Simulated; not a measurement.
# NaTl: response to strain, part 2 of 2

NaTl is deformed so: zz strain of -2 %. What stress and forces result, by LAPW, PAW and all-electron datasets made for the crystal?

DFT PBEsol; a database cell (COD). «Crystal datasets» are all-electron PAW datasets made for this crystal. The steps go on from the part before.

**5. Datasets made for this crystal**

input.yaml reads:

```yaml
crystal:
  lattice:
    - [0.0, 3.7353, 3.660594]
    - [3.7353, 0.0, 3.660594]
    - [3.7353, 3.7353, 0.0]
  atoms:
    - { symbol: Na, position: [0.5, 0.5, 0.5] }
    - { symbol: Na, position: [0.75, 0.75, 0.75] }
    - { symbol: Tl, position: [0.0, 0.0, 0.0] }
    - { symbol: Tl, position: [0.25, 0.25, 0.25] }
kpoints:
  mp_grid: { grid: [10, 10, 10] }
scf:
  occupations: { method: fermi_dirac, width: 0.05 }
hamiltonian:
  xc: pbesol
  pseudopotentials: { kind: all_electron, datasets: crystal }
output:
  forces: true
  stress: true
  eigenvalues: true
  efg: { contact_densities: true }
```

Command:

```bash
> dft run input.yaml --threads 1 --pin off --max-ram 4096MiB --backend cpu --events-out ev --progress --plain --runs-dir out
```

The log of the run:

```text
hamiltonian.pseudopotentials.datasets: crystal makes datasets for this crystal and solves the spheres of its atoms anew in each pass: cutoff 240.0 eV, the density's 960.0 eV; for an error of 0.50 meV an atom under PBE, 2.0 meV for the cell; an energy difference from a run of another recipe may be off by several times the error for the cell, under r2SCAN by more, where some 0.1 meV an atom stays at smaller errors; Na in spheres of 1.376 Å, 9 of its electrons in bands; Tl in spheres of 1.376 Å, 13 of its electrons in bands
Tl: output.efg is read without spin–orbit coupling, which moves field gradients at and beside such atoms by some per cent and up to a factor of two; PAW files take it under magnetization.noncollinear and magnetization.spin_orbit
Engine: dft
Pseudopotentials: kind: all_electron
Pseudopotential: Na, paw, valence charge 9, recommended cutoff 240 eV (normal), Koelling and Harmon's equation, gaussian nucleus
Pseudopotential: Tl, paw, valence charge 13, recommended cutoff 240 eV (normal), Koelling and Harmon's equation, gaussian nucleus
Functional definition: PBEsol
  exchange = pbesol_x
  correlation = pbesol_c
Crystal: 4 atoms, lattice volume = 102.149 Å³
Basis set: ecut = 240 eV, 877 PW (Γ), exchange–correlation on 54×54×54 points (8 copies of the dense FFT grid, shifted against one another)
Bands: 27, of which v1, the nominal top of the filled ones, is band 22 counted from 1 (21 counted from 0)
Symmetry: 16 space group operations
Space group: I41/amd (ITA 141), of the structure as read, at distance tolerance 4.7e-5 Å
k-points: 102 of 1000
Non-local potential: Na, projectors of the file, l = 0: 2, l = 1: 2
Non-local potential: Tl, projectors of the file, l = 0: 1, l = 1: 1, l = 2: 2
PAW form: soft (Blöchl's): semilocal exchange-correlation on the pseudo side does not see the compensation charge
PAW one-centre angular grid: Na, 110 points (default); XC on its mesh's 2019 points in the sphere
PAW one-centre angular grid: Tl, 590 points (default); XC on its mesh's 1811 points in the sphere
Initial density: superposition of atomic densities (neutral atoms: chi_scale 0, normalization atom)
Initial wavefunctions: pseudopotential atomic-orbital guess
Functional: x = pbesol(κ = 0.804, μ = 0.12345679012345678), c = pbesol(β = 0.046)
iter 1 solved again at ethr=1.42e-3 eV; its pass at ethr=1.00e-1 eV (dr2=6.25e-1 eV) is discarded
SCF iter   1: F=—  HF=-1110075.374897 eV  |F-HF|=—  |Δ(HF+E_count)|=         —  Δρ=2.07e-2  dr2=5.80e-1  ethr=1.42e-3  ⟨swp⟩=3.5  Hψ=13679  notcnv=0
preconditioner: auto → Kerker (q_TF=auto, 2.371 Å⁻¹)  [metal: Δε(μ)=0.056 eV  Ē_g=12.114 eV  σ=0.050 eV  W_gap=0.27  n_scr=14 (ndim 8)  ℏωp=19.4 eV  f_vac=0.000  D(μ)=1.08/eV (n_scr^D=0)]
SCF iter   2: F=—  HF=-1110075.248968 eV  |F-HF|=—  |Δ(HF+E_count)|=   1.26e-1  Δρ=1.32e-2  dr2=2.61e-1  ethr=1.32e-3  ⟨swp⟩=2.1  Hψ=5517  notcnv=0  defer=2
SCF iter   3: F=—  HF=-1110075.156731 eV  |F-HF|=—  |Δ(HF+E_count)|=   9.22e-2  Δρ=3.38e-3  dr2=2.62e-2  ethr=5.93e-4  ⟨swp⟩=3.1  Hψ=6885  notcnv=0  defer=1
SCF iter   4: F=—  HF=-1110075.162942 eV  |F-HF|=—  |Δ(HF+E_count)|=   6.21e-3  Δρ=1.98e-3  dr2=8.06e-3  ethr=5.96e-5  ⟨swp⟩=3.1  Hψ=6206  notcnv=0  defer=5
SCF iter   5: F=—  HF=-1110075.161147 eV  |F-HF|=—  |Δ(HF+E_count)|=   1.79e-3  Δρ=8.71e-4  dr2=2.31e-3  ethr=1.83e-5  ⟨swp⟩=3.1  Hψ=5846  notcnv=0  defer=6
SCF iter   6: F=—  HF=-1110075.160450 eV  |F-HF|=—  |Δ(HF+E_count)|=   6.97e-4  Δρ=3.37e-4  dr2=2.34e-4  ethr=5.26e-6  ⟨swp⟩=3.1  Hψ=6874  notcnv=0  defer=2
iter 7 solved again at ethr=3.06e-8 eV; its pass at ethr=5.32e-7 eV (dr2=1.35e-5 eV) is discarded
SCF iter   7: F=—  HF=-1110075.160383 eV  |F-HF|=—  |Δ(HF+E_count)|=   6.74e-5  Δρ=1.19e-4  dr2=1.22e-5  ethr=3.06e-8  ⟨swp⟩=3.2  Hψ=10933  notcnv=0  defer=4
eigensolver tolerance schedule: the retry pair's looser diagonalisation over-reported the residual by 0.10 of it (diagonalisation noise at 0.11 of the residual, at the tolerance the schedule requests for it); recorded, not acted on — ethr = c·dr2/N_el stays at c = 1.0e-1
SCF iter   8: F=—  HF=-1110075.160377 eV  |F-HF|=—  |Δ(HF+E_count)|=   5.53e-6  Δρ=2.50e-5  dr2=1.07e-6  ethr=2.77e-8  ⟨swp⟩=3.1  Hψ=5913  notcnv=0  defer=4
SCF iter   9: F=-1110075.160376 eV  HF=-1110075.160376 eV  |F-HF|=2.65e-8  |Δ(HF+E_count)|=   7.77e-7  Δρ=6.30e-6  dr2=4.99e-8  ethr=2.43e-9  ⟨swp⟩=3.3  Hψ=5587  notcnv=0  defer=4
SCF 1 converged in 9 iterations: F = -1110075.160376 eV  dr2 = 4.99e-8
  Residual-converged pass: ⟨swp⟩=4.1  Hψ=7297  notcnv=0  max |occ|·‖R‖ = 6.7e-6 eV (tolerance 6.7e-6 eV)  dr2=4.39e-8  dr2_onsite=6.03e-8  max |Δocc| = 3.9e-8
SCF converged after 9 iterations
Free energy (F): -1110075.160376 eV
Harris-Foulkes:  -1110075.160376 eV  (|F-HF|=2.65e-8)
Internal energy: -1110075.151375 eV  (E = F + TS)
E sigma→0 (E₀):  -1110075.155875 eV
Entropy (-TS):   -0.009001 eV (-2.250 meV/atom)
Past the cutoff: the bands carry plane waves up to 1.75 times it, of which those up to 1.5 times it add -0.000444 eV an atom, each by itself; the spheres take 0.000619 eV an atom off the energy for waves past 1.75 times it
By the cutoff:   a pressure is off by up to 0.009 GPa (1.2 times the spheres' own share and the shells' term, over an atom's volume, and 0.004 GPa: a bound that held against runs at twice the plane waves)
Past the cutoffs: a stress includes 0.0021 GPa for waves and charges beyond them, in addition to the slope of what the spheres take
In the spheres:  the bands' charges fall short by 1.1e-6 e at most (sound up to 1e-3)
Fermi energy:    10.655868 eV
--- Per-component energies (eV) ---
  The terms above E_closure are by the made datasets' own strengths, without shells solved beside the bands.
--- Forces (eV/Å), atoms counted from 1 ---
  atom   1  Na    -0.00000000     0.00000000     0.00000000
  atom   2  Na     0.00000000     0.00000000     0.00000000
  atom   3  Tl     0.00000000     0.00000000     0.00000000
  atom   4  Tl     0.00000000     0.00000000     0.00000000
  max |Σ_I F_I| component: 1.39e-17 eV/Å
--- Stress (GPa, compression-positive) ---
        0.543016       0.000000       0.000000
        0.000000       0.543016       0.000000
        0.000000       0.000000       0.684326
  P = ⅓ Tr σ = 0.5901 GPa (5.901 kbar)
--- PAW observables at the nuclei: V_zz in 10²¹ V/m², potentials from the cell's mean, atoms counted from 1 ---
  atom   1  Na V_zz =    -0.047711   η = 0.0000   by run symmetry: allowed
            electrostatic potential = -979.294208 V   contact ρ = 5880.478301 e/Å³
  atom   2  Na V_zz =    -0.047711   η = 0.0000   by run symmetry: allowed
            electrostatic potential = -979.294208 V   contact ρ = 5880.478301 e/Å³
  atom   3  Tl V_zz =    -0.676842   η = 0.0000   by run symmetry: allowed
            electrostatic potential = -17127.545162 V   contact ρ = 15254206.148807 e/Å³
  atom   4  Tl V_zz =    -0.676842   η = 0.0000   by run symmetry: allowed
            electrostatic potential = -17127.545162 V   contact ρ = 15254206.148807 e/Å³
--- Band table (eV; the first three rows and the last of 102) ---
  k-point 0: bands = ["-42.1427", "-42.1328", "-14.2547", "-14.2547", "-14.2512", "-14.2118", "-14.2118", "-14.2109", "-1.2289", "-1.2176", "-1.2176", "-1.1905", "-1.1846", "-0.8105", "-0.8105", "-0.7976", "-0.7444", "-0.7360", "1.5864", "7.9081", "11.4585", "11.4585", "11.5105", "12.2880", "12.3621"]
  k-point 1: bands = ["-42.1426", "-42.1330", "-14.2552", "-14.2548", "-14.2517", "-14.2118", "-14.2113", "-14.2105", "-1.2403", "-1.2336", "-1.2206", "-1.1694", "-1.1658", "-0.8183", "-0.8174", "-0.8057", "-0.7360", "-0.7312", "1.6671", "7.6367", "10.8881", "11.1982", "11.2381", "12.4931", "12.6229"]
  k-point 2: bands = ["-42.1420", "-42.1335", "-14.2566", "-14.2553", "-14.2527", "-14.2120", "-14.2100", "-14.2093", "-1.2573", "-1.2499", "-1.2205", "-1.1412", "-1.1383", "-0.8351", "-0.8301", "-0.8213", "-0.7232", "-0.7225", "1.9035", "6.9456", "10.1754", "10.8004", "10.8587", "13.0003", "13.0036"]
  k-point 101: bands = ["-42.1378", "-42.1378", "-14.2649", "-14.2649", "-14.2321", "-14.2321", "-14.2020", "-14.2020", "-1.2709", "-1.2709", "-1.1775", "-1.1775", "-0.9585", "-0.9585", "-0.8699", "-0.8699", "-0.6944", "-0.6944", "4.0422", "4.0422", "8.9179", "8.9179", "10.4390", "10.4390", "16.8402"]
```

Wall time 21 s (1 thread of AMD EPYC 7R43 (Zen 3), shared host); peak memory 0.79 GiB.

This run gives: pressure 0.59 GPa; no gap; Vzz Na1 -0.05 (η = 0.00), Tl3 -0.68 (η = 0.00) (10²¹ V/m²).

**6. Side by side**

Stress (GPa, compression positive):

| method | xx | yy | zz | yz | xz | xy |
| --- | --- | --- | --- | --- | --- | --- |
| LAPW | 0.54 | 0.54 | 0.69 | 0.00 | 0.00 | 0.00 |
| PAW | 0.55 | 0.55 | 0.69 | 0.00 | 0.00 | 0.00 |
| crystal datasets | 0.54 | 0.54 | 0.68 | 0.00 | 0.00 | 0.00 |

| method | pressure (GPa) | Vzz Na1 (10²¹ V/m²) | Vzz Tl3 (10²¹ V/m²) | SCF cycles, by the record's count |
| --- | --- | --- | --- | --- |
| LAPW | 0.59 | – | – | 10 |
| PAW | 0.59 | -0.04 | -0.69 | 7 |
| crystal datasets | 0.59 | -0.05 | -0.68 | 9 |

**7. Summary of results**

This closing draws on all 2 parts.

| quantity | value |
| --- | --- |
| pressure | LAPW 0.59, PAW 0.59, crystal datasets 0.59 GPa |
| largest shear or deviatoric stress (LAPW) | 0.09 GPa |

In words: The largest part of the stress beyond the pressure is 0.09 GPa in size, in the zz component; the atoms are carried along and not relaxed. No run of the undeformed cell stands beside it, so pressure and stress hold what the given cell had before the change, as far as its symmetry allows. PAW: stress within 0.01 GPa of LAPW. Crystal datasets: stress within 0.01 GPa of LAPW. Spin-orbit coupling is left out, though the cell holds Tl; in elements this heavy it can shift bands and gaps by tenths of an eV.
